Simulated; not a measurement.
## Molecular dynamics of Pb8Br8F7, charge +1

Input:

```yaml
crystal:
  lattice:
    - [8.370127, 0.0, 0.0]
    - [0.0, 8.370127, 0.0]
    - [0.0, 0.0, 7.662343]
  atoms:
    - { symbol: Pb, position: [0.0, 0.25, 0.8094002] }
    - { symbol: Pb, position: [0.25, 0.0, 0.1905998] }
    - { symbol: Br, position: [0.25, 0.0, 0.6527318] }
    - { symbol: Br, position: [0.0, 0.25, 0.3472682] }
    - { symbol: F, position: [0.25, 0.25, 0.0] }
    - { symbol: F, position: [0.0, 0.0, 0.0] }
    - { symbol: Pb, position: [0.0, 0.75, 0.8094002] }
    - { symbol: Pb, position: [0.25, 0.5, 0.1905998] }
    - { symbol: Br, position: [0.25, 0.5, 0.6527318] }
    - { symbol: Br, position: [0.0, 0.75, 0.3472682] }
    - { symbol: F, position: [0.25, 0.75, 0.0] }
    - { symbol: F, position: [0.0, 0.5, 0.0] }
    - { symbol: Pb, position: [0.5, 0.25, 0.8094002] }
    - { symbol: Pb, position: [0.75, 0.0, 0.1905998] }
    - { symbol: Br, position: [0.75, 0.0, 0.6527318] }
    - { symbol: Br, position: [0.5, 0.25, 0.3472682] }
    - { symbol: F, position: [0.75, 0.25, 0.0] }
    - { symbol: Pb, position: [0.5, 0.75, 0.8094002] }
    - { symbol: Pb, position: [0.75, 0.5, 0.1905998] }
    - { symbol: Br, position: [0.75, 0.5, 0.6527318] }
    - { symbol: Br, position: [0.5, 0.75, 0.3472682] }
    - { symbol: F, position: [0.75, 0.75, 0.0] }
    - { symbol: F, position: [0.5, 0.5, 0.0] }
total_charge: 1
basis:
  ecutwfc: 420.0
kpoints:
  mp_grid: { grid: [2, 2, 2] }
hamiltonian:
  xc: pbe
scf:
  occupations: { method: fermi_dirac, width: 0.05 }
  lower_state_search: "off"
md:
  timestep: 3.0
  n_steps: 400
  ensemble: nvt_nose_hoover
  temperature: 1200.0
  initial_velocities: maxwell_boltzmann
  seed: 137619
  nose_hoover: { tau: 50.0, chain_length: 3 }
```

Run as:

```bash
$ dft run input.yaml --threads 4 --pin off --max-ram 10240MiB --backend cpu --events-out ev --progress --plain --runs-dir out
```

It starts from an unrelaxed structure (largest force component 0.71 eV/Å).

Output, in part (step lines):

```
md step     0: t =     0.00 fs  T =  1200.0 K  F+E_penalty+E_count = -123198.78383307 eV  E_kin = 3.412464 eV  conserved = -123195.37136910 eV  (9 SCF iters)
md step     1: t =     3.00 fs  T =  1182.2 K  F+E_penalty+E_count = -123198.73306627 eV  E_kin = 3.361917 eV  conserved = -123195.37119424 eV  (8 SCF iters)
md step     2: t =     6.00 fs  T =  1153.7 K  F+E_penalty+E_count = -123198.65120313 eV  E_kin = 3.280733 eV  conserved = -123195.37093968 eV  (8 SCF iters)
md step     3: t =     9.00 fs  T =  1115.9 K  F+E_penalty+E_count = -123198.54224764 eV  E_kin = 3.173439 eV  conserved = -123195.37061290 eV  (8 SCF iters)
md step     4: t =    12.00 fs  T =  1071.1 K  F+E_penalty+E_count = -123198.41139325 eV  E_kin = 3.045863 eV  conserved = -123195.37022425 eV  (8 SCF iters)
md step     5: t =    15.00 fs  T =  1021.5 K  F+E_penalty+E_count = -123198.26480929 eV  E_kin = 2.904841 eV  conserved = -123195.36979048 eV  (5 SCF iters)
md step     6: t =    18.00 fs  T =   969.8 K  F+E_penalty+E_count = -123198.10933780 eV  E_kin = 2.757853 eV  conserved = -123195.36933696 eV  (4 SCF iters)
md step     7: t =    21.00 fs  T =   918.7 K  F+E_penalty+E_count = -123197.95210036 eV  E_kin = 2.612590 eV  conserved = -123195.36889188 eV  (4 SCF iters)
[... lines left out ...]
md step   400: t =  1200.00 fs  T =  1369.0 K  F+E_penalty+E_count = -123195.78997770 eV  E_kin = 3.893094 eV  conserved = -123195.37149883 eV  (8 SCF iters)
```

The steps, from the saved trajectory:

```
time (fs)  T (K)  potential energy less start (eV)  conserved less start (meV/atom)
        0   1200                             0.000                             0.00
       39    746                             1.495                             0.15
       78    925                             2.009                             0.10
      117    975                             2.511                             0.14
      156   1255                             2.518                             0.16
      195   1057                             3.629                             0.16
      234    716                             5.334                             0.30
      273   1301                             4.594                             0.18
      312   1580                             4.146                             0.17
      351   1516                             3.415                            -0.22
      390   1261                             3.143                             0.09
      429   1302                             2.157                             0.05
      468   1070                             2.285                             0.05
      507   1214                             1.847                            -0.03
      546   1092                             2.321                             0.07
      585   1372                             2.408                             0.07
      624   1439                             3.395                             0.09
      663   1315                             4.019                             0.13
      702   1287                             3.903                             0.10
      741    941                             3.984                             0.02
      780   1097                             3.068                            -0.10
      819   1232                             2.660                            -0.02
      858   1152                             3.031                             0.11
      897   1523                             2.550                             0.06
      936   1387                             2.700                             0.07
      975   1246                             2.132                             0.02
     1014    965                             2.184                             0.02
     1053    918                             2.381                             0.03
     1092   1069                             2.669                             0.03
     1131   1174                             2.956                             0.07
     1170   1015                             3.660                             0.10
```

The run went to its last step. The conserved energy stayed within 0.49 meV per atom of its start (net change -0.0057 meV per atom), so the integration is sound. A run of 1.2 ps of so small a system gives no equilibrium averages. Limits of this set-up: no spin, though dangling bonds at a vacancy may carry it, a small cell, in which the defect meets its images, a typed lattice constant that wasn't relaxed here, charged cell in a uniform background, uncorrected.

Mean squared displacements from the first frame to the last, about the centre of mass: Pb 0.20 Å², Br 0.19 Å², F 0.65 Å².

Last frame:

```xyz
23
Lattice="8.3701 0.0000 0.0000 0.0000 8.3701 0.0000 0.0000 0.0000 7.6623" Properties=species:S:1:pos:R:3
Pb -0.178 1.763 5.806
Pb 2.482 0.300 1.365
Br 2.325 -0.486 5.193
Br 0.129 2.200 2.498
F 1.858 2.152 -0.424
F -0.013 0.580 -0.025
Pb -0.200 6.061 6.154
Pb 2.115 4.256 1.642
Br 2.065 4.134 4.634
Br 0.252 6.660 2.557
F 2.266 6.544 0.118
F -0.172 4.407 0.085
Pb 3.736 2.066 5.837
Pb 6.417 0.215 1.982
Br 6.346 -0.415 5.037
Br 4.515 2.032 3.213
F 4.789 1.046 0.467
Pb 4.242 6.011 6.223
Pb 6.321 4.571 1.539
Br 6.337 4.123 5.116
Br 3.947 6.575 2.550
F 6.398 6.337 0.115
F 4.314 3.782 0.157
```

Time of the run: 13 min on 4 threads of AMD EPYC 9R45 96-Core Processor (Zen 5), on a shared host, peak memory 2.1 GiB.
